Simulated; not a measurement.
# Hf3N2: from the listed structure to its properties, part 2 of 2

This session takes Hf3N2 and sets out to find the equilibrium cell and compute bands, density of states and charges.

DFT r2SCAN, scalar-relativistic, plane waves, PAW. The steps go on from the part before.

### Step 4. Changing settings: ecutwfc 700 eV, occupations.width 0.15, n_extra_bands 16

input.yaml reads:

```yaml
crystal:
  lattice:
    - [1.5922723168, 0.9192988507, 7.9141509783]
    - [-1.5922723168, 0.9192988507, 7.9141509783]
    - [0.0, -1.8385977015, 7.9141509783]
  atoms:
    - { symbol: Hf, position: [0.9991841176, 0.9991841176, 0.9991841176] }
    - { symbol: Hf, position: [0.776872478, 0.776872478, 0.776872478] }
    - { symbol: Hf, position: [0.222747313, 0.222747313, 0.222747313] }
    - { symbol: "N", position: [0.3873762294, 0.3873762294, 0.3873762294] }
    - { symbol: "N", position: [0.5027198619, 0.5027198619, 0.5027198619] }
basis:
  ecutwfc: "700 eV"
kpoints:
  mp_grid: { grid: [12, 12, 12] }
hamiltonian:
  xc: r2scan
scf:
  occupations: { method: gaussian, width: 0.15 }
  n_extra_bands: 16
output:
  forces: true
  eigenvalues: true
  stress: true
```

Run with:

```
> dft run input.yaml --threads 1 --pin off --max-ram 2560MiB --backend cpu --events-out ev --progress --plain --runs-dir out
```

What it wrote, cut to the lines that bear on the results:

```text
Warning: RAYON_NUM_THREADS=1 ignored (pool sized by the plan → 1); use --threads N
[...]
scf.n_extra_bands = 16 over 44 filled bands (N_el = 88.0): the run solves 60 bands
[...]
Pseudopotentials: kind: paw
Pseudopotential: Hf, paw, valence charge 26, recommended cutoff 500 eV (meta_gga), Hf.paw
Pseudopotential: N, paw, valence charge 5, recommended cutoff 500 eV (meta_gga), N.paw
Functional definition: r2SCAN
[...]
Crystal: 5 atoms, lattice volume = 69.507 Å³
Basis set: ecut = 700 eV, 2873 PW (Γ), FFT grids on a1−a3, a2−a3, a3, exchange–correlation on 120×120×288 points (64 copies of the dense FFT grid, shifted against one another)
Bands: 60, of which v1, the nominal top of the filled ones, is band 44 counted from 1 (43 counted from 0)
Symmetry: 6 space group operations
Space group: R3m (ITA 160), of the structure as read, at distance tolerance 4.1e-5 Å
k-points: 189 of 1728 (time reversal used)
[...]
SCF iter  11: F=-47976.341430 eV  HF=-47976.341431 eV  |F-HF|=8.13e-8  |Δ(HF+E_count)|=   1.01e-8  Δρ=6.10e-6  dr2=3.01e-8  dr2_τ=3.35e-9  ethr=1.14e-10  ⟨swp⟩=4.0  Hψ=36766  notcnv=0
[...]
SCF converged after 11 iterations
Free energy (F): -47976.341430 eV
[...]
E sigma→0 (E₀):  -47976.327693 eV
Entropy (-TS):   -0.027476 eV (-5.495 meV/atom)
Fermi energy:    21.659690 eV
[...]
--- Forces (eV/Å), atoms counted from 1 ---
  atom   1  Hf     0.00000000    -0.00000000     0.01062040
  atom   2  Hf     0.00000000    -0.00000000     0.00816826
  atom   3  Hf     0.00000000     0.00000000    -0.01552074
  atom   4  N      0.00000000     0.00000000    -0.01049477
  atom   5  N     -0.00000000    -0.00000000     0.00731724
[...]
--- Stress (GPa, compression-positive) ---
       -0.012393       0.000000       0.000000
        0.000000      -0.012393       0.000000
        0.000000       0.000000      -0.038687
  P = ⅓ Tr σ = -0.0212 GPa (-0.212 kbar)
--- Band table (eV; the first three rows and the last of 189) ---
[...]
```

It took 1.8 min on 1 thread of AMD EPYC 9R45 (Zen 5), shared host; peak memory 1.5 GiB.

```csv
run,ending,energy change,pressure (GPa),gap (eV),force (eV/Å),cycles,time
step 3,converged,0,0.0,0.00,0.00,-,10 min
variant,converged,-1.4 meV/atom (σ→0),0.0,0.00,0.02,11,1.8 min
```

Changing the cutoff, smearing and band count moves the energy by -1.4 meV/atom (σ→0 values). More than one kind of setting changed, and this run alone doesn't tell their shares apart.

### Step 5. Static run: bands, density of states and charges

input.yaml reads:

```yaml
crystal:
  lattice:
    - [1.5922723168, 0.9192988507, 7.9141509783]
    - [-1.5922723168, 0.9192988507, 7.9141509783]
    - [0.0, -1.8385977015, 7.9141509783]
  atoms:
    - { symbol: Hf, position: [0.9991841176, 0.9991841176, 0.9991841176] }
    - { symbol: Hf, position: [0.776872478, 0.776872478, 0.776872478] }
    - { symbol: Hf, position: [0.222747313, 0.222747313, 0.222747313] }
    - { symbol: "N", position: [0.3873762294, 0.3873762294, 0.3873762294] }
    - { symbol: "N", position: [0.5027198619, 0.5027198619, 0.5027198619] }
basis:
  ecutwfc: 500
kpoints:
  mp_grid: { grid: [12, 12, 12] }
  band_path:
    path:
      - [[0.0, 0.0, 0.0], [-0.5, -0.5, -0.5], [-0.5, -0.17566192, -0.82433808]]
      - [[-0.17566192, 0.17566192, -0.5], [0.0, 0.0, -0.5], [0.0, 0.0, 0.0], [0.0, 0.33783096, -0.33783096]]
      - [[-0.33783096, 0.0, -0.66216904], [-0.5, 0.0, -0.5], [0.0, 0.0, 0.0]]
    npoints: 14
hamiltonian:
  xc: r2scan
scf:
  occupations: { method: gaussian, width: 0.1 }
  n_extra_bands: 12
output:
  forces: true
  stress: true
  eigenvalues: true
  populations: true
  dos: { projected: true, de: 0.02, nscf_kmesh: { grid: [18, 18, 18] } }
  bader: true
```

Run with:

```
> dft run input.yaml --threads 1 --pin off --max-ram 2560MiB --backend cpu --events-out ev --progress --plain --runs-dir out
```

What it wrote:

```text
Warning: RAYON_NUM_THREADS=1 ignored (pool sized by the plan → 1); use --threads N
basis.fft_grid_basis auto: the FFT boxes are laid along the combinations [[1, 0, -1], [0, 1, -1], [0, 0, 1]] of the cell's own vectors, 3.185, 3.185 and 8.125 Å long. The dense box has 24×24×60 points. Along the cell's own vectors, as sized, it would have 60×60×60, 6.25 times as many. Of the 6 symmetry operations that the crystal satisfies within crystal.symmetry.tolerance (time reversal apart; of a slab, those that keep its plane) the dense box along the cell's own vectors carries 6, and the one as laid loses 4 of those. basis.fft_grid_basis: typed keeps the cell's own vectors: state it where this run's energies or levels are differenced outside the engine with another run's, or held beside a run that keeps those vectors.
scf.n_extra_bands = 12 over 44 filled bands (N_el = 88.0): the run solves 56 bands
Engine: dft, x86_64-unknown-linux-gnu
Pseudopotentials: kind: paw
Pseudopotential: Hf, paw, valence charge 26, recommended cutoff 500 eV (meta_gga), Hf.paw
Pseudopotential: N, paw, valence charge 5, recommended cutoff 500 eV (meta_gga), N.paw
Functional definition: r2SCAN
  parameter k0 = 0.174
  parameter k1 = 0.065
  parameter a1 = 4.9479
  exchange = r2scan_x(k0 = k0, k1 = k1, a1 = a1)
  correlation = r2scan_c
Crystal: 5 atoms, lattice volume = 69.507 Å³
Basis set: ecut = 500 eV, 1733 PW (Γ), FFT grids on a1−a3, a2−a3, a3, exchange–correlation on 96×96×240 points (64 copies of the dense FFT grid, shifted against one another)
Bands: 56, of which v1, the nominal top of the filled ones, is band 44 counted from 1 (43 counted from 0)
Symmetry: 6 space group operations
Space group: R3m (ITA 160), of the structure as read, at distance tolerance 4.1e-5 Å
k-points: 189 of 1728 (time reversal used)
Non-local potential: Hf, projectors of the file, l = 0: 3, l = 1: 2, l = 2: 2, l = 3: 3
Non-local potential: N, projectors of the file, l = 0: 2, l = 1: 2, l = 2: 1
PAW form: soft (Blöchl's): semilocal exchange-correlation on the pseudo side does not see the compensation charge
PAW frozen core: Hf, regenerated for the run's functional (the file was generated under x = pbe(κ = 0.804, μ = 0.2195149727645171), c = pbe(β = 0.06672455060314922))
PAW frozen core: N, regenerated for the run's functional (the file was generated under x = pbe(κ = 0.804, μ = 0.2195149727645171), c = pbe(β = 0.06672455060314922))
PAW one-centre angular grid: Hf, 974 points (default); XC on 160 Gauss nodes
PAW one-centre angular grid: N, 302 points (default); XC on 160 Gauss nodes
Initial density: superposition of atomic densities (neutral atoms: chi_scale 0, normalization atom), corrected by the library's trained network
Initial wavefunctions: pseudopotential atomic-orbital guess
Functional: x = r2scan, c = r2scan; τ floored in thin density (d = 2e-4 eV/Å³)
SCF iter   1: F=—  HF=-47976.234373 eV  |F-HF|=—  |Δ(HF+E_count)|=         —  Δρ=1.41e-2  dr2=2.91e-1  dr2_τ=2.81e-1  ethr=1.77e-3  ⟨swp⟩=5.0  Hψ=32319  notcnv=0  defer=146
preconditioner: auto → Kerker (q_TF=auto, 2.838 Å⁻¹)  [metal: Δε(μ)=0.010 eV  Ē_g=19.520 eV  σ=0.100 eV  W_gap=0.05  n_scr=30 (ndim 8)  ℏωp=40.3 eV  f_vac=0.000  D(μ)=2.06/eV (n_scr^D=10)]
SCF iter   2: F=—  HF=-47976.333948 eV  |F-HF|=—  |Δ(HF+E_count)|=   9.96e-2  Δρ=8.64e-3  dr2=1.14e-1  dr2_τ=3.66e-3  ethr=3.30e-4  ⟨swp⟩=2.0  Hψ=19662  notcnv=0  defer=939
SCF iter   3: F=—  HF=-47976.329196 eV  |F-HF|=—  |Δ(HF+E_count)|=   4.75e-3  Δρ=5.51e-3  dr2=5.27e-2  dr2_τ=1.17e-3  ethr=1.30e-4  ⟨swp⟩=2.6  Hψ=15794  notcnv=0  defer=939
SCF iter   4: F=—  HF=-47976.327124 eV  |F-HF|=—  |Δ(HF+E_count)|=   2.07e-3  Δρ=1.56e-3  dr2=5.22e-3  dr2_τ=1.46e-4  ethr=5.98e-5  ⟨swp⟩=2.0  Hψ=11470  notcnv=0  defer=939
SCF iter   5: F=—  HF=-47976.326733 eV  |F-HF|=—  |Δ(HF+E_count)|=   3.91e-4  Δρ=5.69e-4  dr2=2.99e-4  dr2_τ=2.41e-5  ethr=5.93e-6  ⟨swp⟩=2.0  Hψ=12964  notcnv=0  defer=939
SCF iter   6: F=—  HF=-47976.326746 eV  |F-HF|=—  |Δ(HF+E_count)|=   1.34e-5  Δρ=2.31e-4  dr2=7.24e-5  dr2_τ=9.15e-6  ethr=3.40e-7  ⟨swp⟩=2.0  Hψ=17450  notcnv=0  defer=939
SCF iter   7: F=—  HF=-47976.326732 eV  |F-HF|=—  |Δ(HF+E_count)|=   1.44e-5  Δρ=1.12e-4  dr2=1.69e-5  dr2_τ=1.40e-6  ethr=8.23e-8  ⟨swp⟩=2.0  Hψ=18431  notcnv=0  defer=939
SCF iter   8: F=—  HF=-47976.326728 eV  |F-HF|=—  |Δ(HF+E_count)|=   3.93e-6  Δρ=6.54e-5  dr2=3.61e-6  dr2_τ=2.00e-7  ethr=1.92e-8  ⟨swp⟩=2.0  Hψ=17778  notcnv=0  defer=939
SCF iter   9: F=—  HF=-47976.326728 eV  |F-HF|=—  |Δ(HF+E_count)|=   4.42e-8  Δρ=2.51e-5  dr2=5.73e-7  dr2_τ=7.21e-8  ethr=4.11e-9  ⟨swp⟩=2.0  Hψ=17962  notcnv=0  defer=939
SCF iter  10: F=-47976.326728 eV  HF=-47976.326728 eV  |F-HF|=3.37e-8  |Δ(HF+E_count)|=   1.05e-8  Δρ=1.12e-5  dr2=9.83e-8  dr2_τ=1.52e-8  ethr=1.14e-10  ⟨swp⟩=7.8  Hψ=51579  notcnv=0
SCF 1 converged in 10 iterations: F = -47976.326728 eV  dr2 = 9.83e-8
NSCF: frozen V_eff on 101 k-points
NSCF: frozen V_eff on 580 k-points
SCF converged after 10 iterations
Free energy (F): -47976.326728 eV
Harris-Foulkes:  -47976.326728 eV  (|F-HF|=3.37e-8)
Internal energy: -47976.314799 eV  (E = F + TS)
E sigma→0 (E₀):  -47976.320763 eV
Entropy (-TS):   -0.011930 eV (-2.386 meV/atom)
Fermi energy:    21.651699 eV
--- Per-component energies (eV) ---
  E_band       = 299.581506
  E_kinetic    = 1537.198182
  E_local      = -14793.639015  (includes V_loc(G=0)·N_el)
  E_nonlocal   = -3655.279033
  E_hartree    = 6992.752169
  E_xc         = -972.088683
  E_vxc        = -1052.344503  (∫ρ·V_xc dr)
  E_paw        = -21113.721339  (= ΣΔE_a)
  E_vpaw       = 4225.383416  (= ΣTr[D̂ρ^β])
  E_aug_tail   = 0.000031  (compensation charges beyond the density's cutoff)
  E_vtau       = 52.763159  (kinetic-family band-sum trace: ∫τ·v_τ [+ j·A + Jᵃ·Aᵃ] dr)
  E_ewald      = -15972.442547
  E_core_change = 0.905436  (= ΣΔE_core)
  E_smearing   = -0.011930  (= −TS)
  E_closure    = 0.000000  (closes the sum)
  Σ components = -47976.326728   (vs F -47976.326728, Δ=0.00e0)
--- Forces (eV/Å), atoms counted from 1 ---
  atom   1  Hf     0.00000000    -0.00000000     0.00014101
  atom   2  Hf     0.00000000     0.00000000    -0.00001955
  atom   3  Hf     0.00000000     0.00000000    -0.00036069
  atom   4  N      0.00000000     0.00000000    -0.00008352
  atom   5  N      0.00000000    -0.00000000     0.00041401
  max |Σ_I F_I| component: 9.13e-5 eV/Å
--- Stress (GPa, compression-positive) ---
       -0.000716       0.000000       0.000000
        0.000000      -0.000716      -0.000000
        0.000000      -0.000000       0.003434
  P = ⅓ Tr σ = 0.0007 GPa (0.007 kbar)
--- Band table (eV; the first three rows and the last of 189) ---
  k-point 0: bands = ["-42.5361", "-41.9422", "-41.9110", "-10.8922", "-10.3016", "-10.3016", "-10.2744", "-9.7758", "-9.7078", "-9.7078", "-9.6519", "-9.6519", "4.1967", "5.5662", "9.0540", "9.0573", "9.0573", "9.0761", "9.1017", "9.1017", "9.1468", "9.6370", "9.6621", "9.6688", "9.6688", "9.6743", "9.6743", "9.6925", "9.6962", "9.7110", "9.7110", "9.7288", "9.7288", "9.7335", "9.7543", "13.5379", "16.3921", "16.8209", "16.8209", "17.3490", "17.3490", "18.2719", "22.1427", "22.9441", "22.9441", "22.9494", "23.9594", "23.9594", "24.1567", "24.4516", "24.4516", "24.5784", "25.9989", "25.9989", "26.2266", "27.7629"]
  k-point 1: bands = ["-42.5331", "-41.9390", "-41.9085", "-10.8793", "-10.3750", "-10.3126", "-10.2360", "-9.7963", "-9.7352", "-9.7194", "-9.6992", "-9.6603", "4.2891", "5.5655", "9.0580", "9.0591", "9.0602", "9.0798", "9.0994", "9.1010", "9.1419", "9.6413", "9.6646", "9.6684", "9.6709", "9.6754", "9.6767", "9.6937", "9.7001", "9.7086", "9.7099", "9.7271", "9.7275", "9.7301", "9.7499", "13.7187", "16.3746", "16.4604", "16.8740", "17.2366", "17.2952", "18.5438", "21.9712", "22.4116", "22.7322", "23.1172", "23.6036", "23.7424", "24.3884", "24.8416", "24.9851", "25.0754", "25.9402", "26.0465", "26.4949", "27.9796"]
  k-point 2: bands = ["-42.5251", "-41.9301", "-41.9019", "-10.8440", "-10.5191", "-10.3426", "-10.1872", "-9.8978", "-9.8283", "-9.7590", "-9.7508", "-9.6834", "4.5346", "5.5586", "9.0633", "9.0684", "9.0687", "9.0893", "9.0958", "9.0987", "9.1291", "9.6520", "9.6673", "9.6738", "9.6767", "9.6790", "9.6831", "9.6945", "9.7055", "9.7066", "9.7090", "9.7167", "9.7234", "9.7278", "9.7394", "14.1905", "15.7090", "16.4250", "16.9896", "17.0359", "17.1597", "18.8555", "21.0993", "21.8990", "22.8617", "23.2996", "23.5103", "23.8991", "24.2254", "25.4323", "25.7493", "25.8006", "25.9616", "26.7082", "26.9129", "28.2719"]
  k-point 188: bands = ["-42.5360", "-41.9428", "-41.9103", "-10.9360", "-10.3016", "-10.3016", "-10.1129", "-9.8954", "-9.7068", "-9.7068", "-9.6528", "-9.6528", "4.2704", "5.4705", "9.0562", "9.0573", "9.0573", "9.0737", "9.1017", "9.1017", "9.1468", "9.6397", "9.6613", "9.6671", "9.6680", "9.6680", "9.6754", "9.6754", "9.7094", "9.7094", "9.7203", "9.7301", "9.7301", "9.7335", "9.7543", "13.8340", "15.6295", "16.7954", "16.7954", "17.3785", "17.3785", "19.6223", "20.7548", "22.8398", "22.8398", "23.2519", "23.9180", "24.2481", "24.2784", "24.2784", "24.5810", "24.5810", "25.5692", "25.5692", "27.1340", "27.1340"]
--- Löwdin populations: 5 sites ---
  site symbol       q [e]
     0     Hf     25.5705
     1     Hf     25.2654
     2     Hf     25.5053
     3      N      5.6887
     4      N      5.7127
  spilling = 0.002925 (of n_electrons = 88.000000)
--- Bader charges: 5 sites ---
  site symbol  charge [e]  shift [e] shared [e]
     0     Hf      1.0560     0.0012     1.0056
     1     Hf      1.8695     0.0020     1.8691
     2     Hf      1.1074     0.0013     0.9980
     3      N     -1.9499     0.0025    -1.9499
     4      N     -1.9219     0.0021    -1.9228
  maxima off the nuclei: 1, with 0.1611 electrons
  on the straight line to a nucleus their density falls by 2.9e-3 of itself; PAW files or a low cutoff
  can make one that falls by little (a run on other files and one at a higher cutoff tell): if they did, read the shared
  charge, to which what the maxima have on the atom's side is counted
  estimated error of the sums over rays = 8.2e-4 e
```

It took 3.5 min on 1 thread of AMD EPYC 9R45 (Zen 5), shared host; peak memory 1.8 GiB.

Per atom:

```csv
atom,Löwdin electrons
Hf1,25.57
Hf2,25.27
Hf3,25.51
N4,5.69
N5,5.71
```

The Löwdin counts miss 0.26 of the 88 electrons, which the atomic orbitals do not span, so they are no charges.

bands.tsv at the labelled points (eV, zero at the Fermi level; the bands nearest the Fermi level):

```tsv
point	band 41	band 42	band 43	band 44	band 45	band 46	band 47	band 48
Γ	-4.30	-3.38	0.49	1.29	1.29	1.30	2.31	2.31
T	-4.27	-2.03	-0.90	1.19	1.19	1.60	2.27	2.60
H2	-4.33	-1.32	-0.78	-0.46	0.26	1.60	2.83	4.06
H0	-4.33	-1.32	-0.78	-0.46	0.26	1.60	2.83	4.06
L	-4.15	-2.31	-1.21	-0.33	-0.17	2.75	3.33	4.38
Γ	-4.30	-3.38	0.49	1.29	1.29	1.30	2.31	2.31
S0	-4.33	-1.32	-0.77	-0.46	0.26	1.57	2.87	4.06
S2	-4.33	-1.32	-0.77	-0.46	0.26	1.57	2.87	4.06
F	-4.25	-2.60	-1.35	-0.15	0.69	1.71	3.41	4.55
Γ	-4.30	-3.38	0.49	1.29	1.29	1.30	2.31	2.31
```

States per cell in windows of 1 eV, from dos.tsv and pdos.tsv (zero at the Fermi level):

```
from  to  total  Hf 6s  Hf 5d  N 2p
  -8  -7   1.35   0.18   0.39  0.70
  -7  -6   2.59   0.24   0.73  1.51
  -6  -5   3.74   0.18   0.99  2.42
  -5  -4   4.31   0.07   1.18  2.94
  -4  -3   0.02   0.01   0.00  0.00
  -3  -2   1.34   0.28   0.80  0.17
  -2  -1   2.21   0.19   1.74  0.15
  -1   0   2.44   0.10   1.96  0.27
   0   1   1.74   0.05   1.42  0.20
   1   2   1.92   0.06   1.60  0.19
   2   3   2.30   0.10   1.86  0.22
   3   4   3.27   0.10   2.65  0.33
   4   5   4.53   0.17   3.50  0.43
```

The solved bands begin to run out at 5.5 eV, so nothing above is shown.

Below -8 eV lie 70 or so more states.

### Step 6. Variant: symmetry.detect false, occupations.method cold, occupations.width 0.2, scf.algorithm density_mixing

input.yaml reads:

```yaml
crystal:
  lattice:
    - [1.5922723168, 0.9192988507, 7.9141509783]
    - [-1.5922723168, 0.9192988507, 7.9141509783]
    - [0.0, -1.8385977015, 7.9141509783]
  atoms:
    - { symbol: Hf, position: [0.9991841176, 0.9991841176, 0.9991841176] }
    - { symbol: Hf, position: [0.776872478, 0.776872478, 0.776872478] }
    - { symbol: Hf, position: [0.222747313, 0.222747313, 0.222747313] }
    - { symbol: "N", position: [0.3873762294, 0.3873762294, 0.3873762294] }
    - { symbol: "N", position: [0.5027198619, 0.5027198619, 0.5027198619] }
  symmetry: { detect: false }
basis:
  ecutwfc: 500
kpoints:
  mp_grid: { grid: [12, 12, 12] }
hamiltonian:
  xc: r2scan
scf:
  occupations: { method: cold, width: 0.2 }
  algorithm: density_mixing
output:
  forces: true
  eigenvalues: true
  stress: true
```

Run with:

```
> dft run input.yaml --threads 1 --pin off --max-ram 2560MiB --backend cpu --events-out ev --progress --plain --runs-dir out
```

What it wrote, cut to the lines that bear on the results:

```text
Warning: RAYON_NUM_THREADS=1 ignored (pool sized by the plan → 1); use --threads N
[...]
Pseudopotentials: kind: paw
Pseudopotential: Hf, paw, valence charge 26, recommended cutoff 500 eV (meta_gga), Hf.paw
Pseudopotential: N, paw, valence charge 5, recommended cutoff 500 eV (meta_gga), N.paw
Functional definition: r2SCAN
[...]
Crystal: 5 atoms, lattice volume = 69.507 Å³
Basis set: ecut = 500 eV, 1733 PW (Γ), FFT grids on a1−a3, a2−a3, a3, exchange–correlation on 96×96×240 points (64 copies of the dense FFT grid, shifted against one another)
Bands: 53, of which v1, the nominal top of the filled ones, is band 44 counted from 1 (43 counted from 0)
Symmetry: 1 space group operations
k-points: 868 of 1728 (time reversal used)
[...]
SCF iter   1: F=—  HF=-47976.223542 eV  |F-HF|=—  |Δ(HF+E_count)|=         —  Δρ=1.43e-2  dr2=3.10e-1  dr2_τ=2.81e-1  ethr=1.77e-3  ⟨swp⟩=4.4  Hψ=132677  notcnv=0
[...]
Free energy (F): -47976.314685 eV
[...]
E sigma→0 (E₀):  -47976.319167 eV
Entropy (-TS):   0.013446 eV (2.689 meV/atom)
Fermi energy:    21.649891 eV
Step filling:    the computed levels leave a gap of 0.0000 eV = 0.0 smearing widths at the electron count; against every level under it full and every level over it empty, smearing changes F+E_penalty+E_count by +6.259 meV and its σ→0 estimate by +1.777 meV
[...]
--- Forces (eV/Å), atoms counted from 1 ---
  atom   1  Hf    -0.00000001     0.00000021    -0.02095508
  atom   2  Hf    -0.00000001    -0.00000007    -0.00221804
  atom   3  Hf     0.00000002    -0.00000009     0.01657384
  atom   4  N     -0.00000000    -0.00000201     0.00849875
  atom   5  N     -0.00000000     0.00000036    -0.00179525
[...]
--- Stress (GPa, compression-positive) ---
       -0.080857      -0.000000      -0.000000
       -0.000000      -0.080849       0.000003
       -0.000000       0.000003       0.055065
  P = ⅓ Tr σ = -0.0355 GPa (-0.355 kbar)
--- Band table (eV; the first three rows and the last of 868) ---
[...]
```

Run time: 3.9 min. Hardware: 1 thread of AMD EPYC 9R45 (Zen 5), shared host; peak memory 2.3 GiB.

```csv
run,ending,energy change,pressure (GPa),gap (eV),force (eV/Å),cycles,time
step 5,converged,0,0.0,0.00,0.00,10,3.5 min
variant,converged,+0.3 meV/atom (σ→0),0.0,0.00,0.02,10,3.9 min
```

Changing the use of symmetry, smearing and solver moves the energy by +0.3 meV/atom (σ→0 values), and the largest force goes from 0.00 to 0.02 eV/Å.

### Step 7. What came out

What follows sums up all 2 parts. Changes of volume or cell count from the first structure of part 1.

| quantity | value |
| --- | --- |
| relaxed cell (conventional) | a = 3.185 Å, b = 3.185 Å, c = 23.742 Å, α = 90.00°, β = 90.00°, γ = 120.00° |
| space group (0.01 Å) | R3m (No. 160) |
| volume | 13.90 Å³/atom |
| formation energy (elements from runs with the same settings, not shown) | -1.50 eV/atom |
| gap | none (metal) |
| states at the Fermi level | 2.34 per eV per cell |
| step 4, run with ecutwfc 700 eV, occupations.width 0.15, n_extra_bands 16 (against step 3) | -1.4 meV/atom |
| step 6, run with symmetry.detect false, occupations.method cold, occupations.width 0.2, scf.algorithm density_mixing (against step 5) | +0.3 meV/atom; the largest force goes from 0.00 to 0.02 eV/Å |

**Reading.** The relaxed volume is 0.9 % smaller than at the start. Bands cross the Fermi level: a metal at this level of theory. Of the projected weight within 0.25 eV of the Fermi level, the largest part is Hf 5d (81 %). These runs have no spin-orbit coupling; with Hf it would split and shift bands.
